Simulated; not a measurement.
# Rb2NaBiBr6: scans of the energy surface, part 3 of 4

This session takes Rb2NaBiBr6 and sets out to relax the cell, compute the harmonic modes and push the atoms along a low mode and relax.

DFT PBEsol, scalar-relativistic, plane waves, PAW.

**4. Zero of the scan**

input.yaml reads:

```yaml
crystal:
  lattice:
    - [0.0, 5.6568054158, 5.6568054158]
    - [5.6568054158, 0.0, 5.6568054158]
    - [5.6568054158, 5.6568054158, 0.0]
  atoms:
    - { symbol: Rb, position: [0.75, 0.75, 0.75] }
    - { symbol: Rb, position: [0.25, 0.25, 0.25] }
    - { symbol: Na, position: [0.5, 0.5, 0.5] }
    - { symbol: Bi, position: [0.0, 0.0, 0.0] }
    - { symbol: Br, position: [0.7505917093, 0.2494082907, 0.2494082907] }
    - { symbol: Br, position: [0.2494082907, 0.2494082907, 0.7505917093] }
    - { symbol: Br, position: [0.2494082907, 0.7505917093, 0.7505917093] }
    - { symbol: Br, position: [0.2494082907, 0.7505917093, 0.2494082907] }
    - { symbol: Br, position: [0.7505917093, 0.2494082907, 0.7505917093] }
    - { symbol: Br, position: [0.7505917093, 0.7505917093, 0.2494082907] }
basis:
  ecutwfc: 420
kpoints:
  mp_grid: { grid: [4, 4, 4] }
hamiltonian:
  xc: pbesol
scf:
  occupations: { method: gaussian, width: 0.05 }
output:
  forces: true
  stress: true
  eigenvalues: true
```

The run is started by

```bash
$ dft run input.yaml --threads 2 --pin off --max-ram 5120MiB --backend cpu --events-out ev --progress --plain --runs-dir out
```

Log:

```text
Warning: RAYON_NUM_THREADS=2 ignored (pool sized by the plan → 2); use --threads N
Engine: dft, x86_64-unknown-linux-gnu
Pseudopotentials: kind: paw
Pseudopotential: Rb, paw, valence charge 9, recommended cutoff 420 eV (normal), Rb.paw
Pseudopotential: Na, paw, valence charge 9, recommended cutoff 420 eV (normal), Na.paw
Pseudopotential: Bi, paw, valence charge 15, recommended cutoff 420 eV (normal), Bi.paw
Pseudopotential: Br, paw, valence charge 7, recommended cutoff 420 eV (normal), Br.paw
Functional definition: PBEsol
  exchange = pbesol_x
  correlation = pbesol_c
Crystal: 10 atoms, lattice volume = 362.029 Å³
Basis set: ecut = 420 eV, 7119 PW (Γ), exchange–correlation on 108×108×108 points (8 copies of the dense FFT grid, shifted against one another)
Bands: 52, of which v1, the nominal top of the filled ones, is band 42 counted from 1 (41 counted from 0)
Symmetry: 48 space group operations
Space group: Fm-3m (ITA 225), of the structure as read, at distance tolerance 7.1e-5 Å
k-points: 8 of 64
Non-local potential: Rb, projectors of the file, l = 0: 3, l = 1: 2, l = 2: 2
Non-local potential: Na, projectors of the file, l = 0: 3, l = 1: 2, l = 2: 1
Non-local potential: Bi, projectors of the file, l = 0: 2, l = 1: 2, l = 2: 2, l = 3: 2
Non-local potential: Br, projectors of the file, l = 0: 2, l = 1: 2, l = 2: 2
PAW form: soft (Blöchl's): semilocal exchange-correlation on the pseudo side does not see the compensation charge
PAW frozen core: Rb, regenerated for the run's functional, and the local potential with it (the file was generated under x = pbe(κ = 0.804, μ = 0.2195149727645171), c = pbe(β = 0.06672455060314922))
PAW frozen core: Na, regenerated for the run's functional, and the local potential with it (the file was generated under x = pbe(κ = 0.804, μ = 0.2195149727645171), c = pbe(β = 0.06672455060314922))
PAW frozen core: Bi, regenerated for the run's functional, and the local potential with it (the file was generated under x = pbe(κ = 0.804, μ = 0.2195149727645171), c = pbe(β = 0.06672455060314922))
PAW frozen core: Br, regenerated for the run's functional, and the local potential with it (the file was generated under x = pbe(κ = 0.804, μ = 0.2195149727645171), c = pbe(β = 0.06672455060314922))
PAW one-centre angular grid: Rb, 110 points (default); XC on 64 Gauss nodes
PAW one-centre angular grid: Na, 110 points (default); XC on 64 Gauss nodes
PAW one-centre angular grid: Bi, 590 points (default); XC on 64 Gauss nodes
PAW one-centre angular grid: Br, 110 points (default); XC on 64 Gauss nodes
Initial density: superposition of atomic densities (neutral atoms: chi_scale 0, normalization atom), corrected by the library's trained network
Initial wavefunctions: pseudopotential atomic-orbital guess
Functional: x = pbesol(κ = 0.804, μ = 0.12345679012345678), c = pbesol(β = 0.046)
SCF iter   1: F=—  HF=-36583.685982 eV  |F-HF|=—  |Δ(HF+E_count)|=         —  Δρ=1.72e-3  dr2=1.58e-2  ethr=1.77e-3  ⟨swp⟩=13.1  Hψ=2424  notcnv=0  defer=9
preconditioner: auto → Resta (q_TF=auto, 2.139 Å⁻¹)  ε∞=2.9  [insulator: Δε(μ)=2.964 eV  Ē_g=11.182 eV  σ=0.050 eV  W_gap=1.00  n_scr=58 (ndim 8)  ℏωp=15.4 eV  f_vac=0.051  D(μ)=0.00/eV (n_scr^D=0)  ε∞_Penn≈2.9]
SCF iter   2: F=—  HF=-36583.685060 eV  |F-HF|=—  |Δ(HF+E_count)|=   9.22e-4  Δρ=8.86e-4  dr2=3.73e-3  ethr=1.88e-5  ⟨swp⟩=2.4  Hψ=840  notcnv=0  defer=24
SCF iter   3: F=—  HF=-36583.684830 eV  |F-HF|=—  |Δ(HF+E_count)|=   2.31e-4  Δρ=2.25e-4  dr2=1.86e-4  ethr=4.44e-6  ⟨swp⟩=2.0  Hψ=685  notcnv=0  defer=4
automatic band count: iteration 3 solves 49 bands in place of 52: the levels show a gap, and the empty bands left out lie too high to hold charge; the band table lists the bands solved (type scf.n_extra_bands for more)
SCF iter   4: F=—  HF=-36583.684841 eV  |F-HF|=—  |Δ(HF+E_count)|=   1.17e-5  Δρ=7.58e-5  dr2=2.60e-5  ethr=2.21e-7  ⟨swp⟩=2.0  Hψ=685  notcnv=0  defer=4
SCF iter   5: F=—  HF=-36583.684776 eV  |F-HF|=—  |Δ(HF+E_count)|=   6.49e-5  Δρ=3.46e-5  dr2=5.87e-6  ethr=3.10e-8  ⟨swp⟩=2.0  Hψ=512  notcnv=0  defer=4
SCF iter   6: F=—  HF=-36583.684780 eV  |F-HF|=—  |Δ(HF+E_count)|=   3.19e-6  Δρ=8.47e-6  dr2=2.88e-7  ethr=6.98e-9  ⟨swp⟩=2.0  Hψ=517  notcnv=0  defer=4
SCF iter   7: F=-36583.684780 eV  HF=-36583.684780 eV  |F-HF|=9.38e-9  |Δ(HF+E_count)|=   3.18e-7  Δρ=1.53e-6  dr2=1.34e-8  ethr=1.19e-10  ⟨swp⟩=12.0  Hψ=1974  notcnv=0
SCF 1 converged in 7 iterations: F = -36583.684780 eV  dr2 = 1.34e-8
SCF converged after 7 iterations
Free energy (F): -36583.684780 eV
Harris-Foulkes:  -36583.684780 eV  (|F-HF|=9.38e-9)
Internal energy: -36583.684780 eV  (E = F + TS)
E sigma→0 (E₀):  -36583.684780 eV
Fermi energy:    3.558981 eV
--- Per-component energies (eV) ---
  E_band       = -719.695870
  E_kinetic    = 1608.272502
  E_local      = -6232.571370  (includes V_loc(G=0)·N_el)
  E_nonlocal   = 1453.368095
  E_hartree    = 2007.202671
  E_xc         = -2018.269778
  E_vxc        = -1091.327849  (∫ρ·V_xc dr)
  E_paw        = -29117.769926  (= ΣΔE_a)
  E_vpaw       = -471.845912  (= ΣTr[D̂ρ^β])
  E_aug_tail   = -0.000429  (compensation charges beyond the density's cutoff)
  E_ewald      = -4284.861955
  E_core_change = 0.945409  (= ΣΔE_core)
  E_smearing   = -0.000000  (= −TS)
  E_closure    = 0.000000  (closes the sum)
  Σ components = -36583.684780   (vs F -36583.684780, Δ=0.00e0)
--- Forces (eV/Å), atoms counted from 1 ---
  atom   1  Rb     0.00000000    -0.00000000    -0.00000000
  atom   2  Rb     0.00000000    -0.00000000    -0.00000000
  atom   3  Na     0.00000000    -0.00000000    -0.00000000
  atom   4  Bi    -0.00000000     0.00000000    -0.00000000
  atom   5  Br    -0.00141638    -0.00000000    -0.00000000
  atom   6  Br     0.00000000     0.00000000    -0.00141638
  atom   7  Br     0.00141638     0.00000000    -0.00000000
  atom   8  Br     0.00000000    -0.00141638    -0.00000000
  atom   9  Br    -0.00000000     0.00141638    -0.00000000
  atom  10  Br     0.00000000     0.00000000     0.00141638
  max |Σ_I F_I| component: 1.41e-17 eV/Å
--- Stress (GPa, compression-positive) ---
        0.001664      -0.000000      -0.000000
       -0.000000       0.001664       0.000000
        0.000000      -0.000000       0.001664
  P = ⅓ Tr σ = 0.0017 GPa (0.017 kbar)
--- Band table (eV; the first three rows and the last of 8) ---
  k-point 0: bands = ["-47.6958", "-23.3256", "-23.3248", "-20.0548", "-20.0548", "-20.0133", "-20.0133", "-20.0133", "-19.7920", "-19.7920", "-19.7920", "-11.7371", "-11.0850", "-11.0850", "-11.0850", "-10.8686", "-10.8686", "-7.4075", "-7.4075", "-7.4075", "-7.3927", "-7.3927", "-7.3927", "-7.3875", "-1.1688", "-1.1688", "-1.1688", "0.2368", "0.2368", "0.2368", "0.8376", "1.0709", "1.0709", "1.2647", "1.2647", "1.2647", "1.3902", "1.3902", "1.3902", "1.8592", "1.8592", "1.8592", "5.5357", "5.5357", "5.5357", "6.0678", "7.4059", "7.9341", "7.9341"]
  k-point 1: bands = ["-47.6958", "-23.3254", "-23.3249", "-20.0549", "-20.0549", "-20.0133", "-20.0133", "-20.0133", "-19.7920", "-19.7920", "-19.7920", "-11.6976", "-11.1471", "-11.0662", "-11.0662", "-10.8907", "-10.8907", "-7.4036", "-7.4030", "-7.4030", "-7.3931", "-7.3924", "-7.3924", "-7.3284", "-1.3438", "-1.0283", "-1.0283", "0.2498", "0.3345", "0.3345", "0.7416", "0.8274", "0.8274", "1.0997", "1.0997", "1.3421", "1.4283", "1.4283", "1.5861", "1.7083", "1.7083", "1.7634", "5.3002", "5.9333", "5.9333", "6.5791", "7.7151", "8.2396", "8.2396"]
  k-point 2: bands = ["-47.6958", "-23.3252", "-23.3252", "-20.0549", "-20.0549", "-20.0133", "-20.0133", "-20.0133", "-19.7921", "-19.7920", "-19.7920", "-11.6479", "-11.2189", "-11.0411", "-11.0411", "-10.9192", "-10.9192", "-7.4011", "-7.3954", "-7.3954", "-7.3952", "-7.3952", "-7.3835", "-7.2778", "-1.4946", "-0.8424", "-0.8424", "0.3027", "0.3961", "0.3961", "0.5524", "0.7371", "0.7371", "0.7671", "0.7671", "1.4886", "1.4886", "1.5131", "1.5705", "1.5705", "1.5741", "1.8434", "5.0597", "6.3360", "6.3360", "7.4662", "7.6212", "8.7548", "8.7548"]
  k-point 7: bands = ["-47.6958", "-23.3252", "-23.3252", "-20.0549", "-20.0549", "-20.0133", "-20.0133", "-20.0133", "-19.7920", "-19.7920", "-19.7920", "-11.6262", "-11.1511", "-11.0926", "-11.0926", "-10.9428", "-10.9003", "-7.4072", "-7.3910", "-7.3910", "-7.3872", "-7.3871", "-7.3870", "-7.2510", "-1.1527", "-0.9863", "-0.9863", "0.2904", "0.2904", "0.3002", "0.5278", "0.8891", "0.8891", "0.9216", "1.0570", "1.1458", "1.1458", "1.2140", "1.2565", "1.5864", "1.5864", "2.0579", "5.8983", "6.1561", "6.1561", "8.2353", "8.2353", "8.5334", "8.6701"]
```

Wall time 4.7 s (2 threads of Intel Xeon Platinum 8259CL at 2.50GHz (Skylake/Cascade Lake), shared host); peak memory 0.73 GiB.

Reference values: F = -36583.6848 eV; pressure 0.00 GPa; largest force 0.001 eV/Å; gap on the mesh 3.00 eV.

**5. Normal modes**

Edit input.yaml of step 4 so:

```diff
@@ -25,4 +25,8 @@
 output:
-  forces: true
-  stress: true
   eigenvalues: true
+phonons:
+  method: fd
+  supercell: [1, 1, 1]
+  amplitude: 0.02
+  eigenvectors: true
+  dielectric: false
```

The run is started by

```bash
$ dft run input.yaml --threads 2 --pin off --max-ram 5120MiB --backend cpu --events-out ev --progress --plain --runs-dir out
```

Log (excerpt; [...] marks lines left out):

```text
Warning: RAYON_NUM_THREADS=2 ignored (pool sized by the plan → 2); use --threads N
[...]
Pseudopotentials: kind: paw
Pseudopotential: Rb, paw, valence charge 9, recommended cutoff 420 eV (normal), Rb.paw
Pseudopotential: Na, paw, valence charge 9, recommended cutoff 420 eV (normal), Na.paw
Pseudopotential: Bi, paw, valence charge 15, recommended cutoff 420 eV (normal), Bi.paw
Pseudopotential: Br, paw, valence charge 7, recommended cutoff 420 eV (normal), Br.paw
[...]
  ASR residual per site (eV/Å²): 7.23e-6 7.23e-6 1.19e-3 4.54e-3 2.41e-3 2.41e-3 2.41e-3 2.41e-3 2.41e-3 2.41e-3
  Γ frequencies (cm⁻¹): -37.10 -37.10 -37.10 -21.81 -21.81 -21.81 -16.01 -16.01 -16.01 0.00 0.00 0.00 19.63 19.63 19.63 50.11 50.11 50.11 58.78 58.78 58.78 147.19 147.19 148.93 148.93 148.93 171.96 171.96 171.96 176.02
  density of states and harmonic sums: on the 10×10×10 q-mesh, interpolated from the force constants of a 1×1×1 supercell (no non-analytic term)
  largest difference from the sums on the solved wave vectors: F 8.91e-1 eV, S 1.15e-3 and C_V 2.60e-4 eV/K
[...]
```

Run time: 52 s. Hardware: 2 threads of Intel Xeon Platinum 8259CL at 2.50GHz (Skylake/Cascade Lake), shared host; peak memory 0.88 GiB.

Wavenumbers in cm⁻¹, from the file of eigenvectors (i: imaginary; no LO–TO term): 1: 37i, 2: 37i, 3: 37i, 4: 22i, 5: 22i, 6: 22i, 7: 16i, 8: 16i, 9: 16i, 10: 0, 11: 0, 12: 0, 13: 20, 14: 20, 15: 20, 16: 50, 17: 50, 18: 50, 19: 59, 20: 59, 21: 59, 22: 147, 23: 147, 24: 149, 25: 149, 26: 149, 27: 172, 28: 172, 29: 172, 30: 176. Three modes near zero are the rigid translations.

**6. Breaking the symmetry**

The atoms are moved along a mode of 37i cm⁻¹:

| atom | ux (Å) | uy (Å) | uz (Å) |
| --- | --- | --- | --- |
| Rb1 | 0.000 | 0.000 | 0.000 |
| Rb2 | 0.000 | 0.000 | 0.000 |
| Na3 | 0.000 | 0.000 | 0.000 |
| Bi4 | 0.000 | 0.000 | 0.000 |
| Br5 | 0.000 | 0.106 | 0.106 |
| Br6 | -0.106 | 0.000 | 0.000 |
| Br7 | 0.000 | -0.106 | -0.106 |
| Br8 | -0.106 | 0.000 | 0.000 |
| Br9 | 0.106 | 0.000 | 0.000 |
| Br10 | 0.106 | 0.000 | 0.000 |

(Part 3 of 4 ends here.)
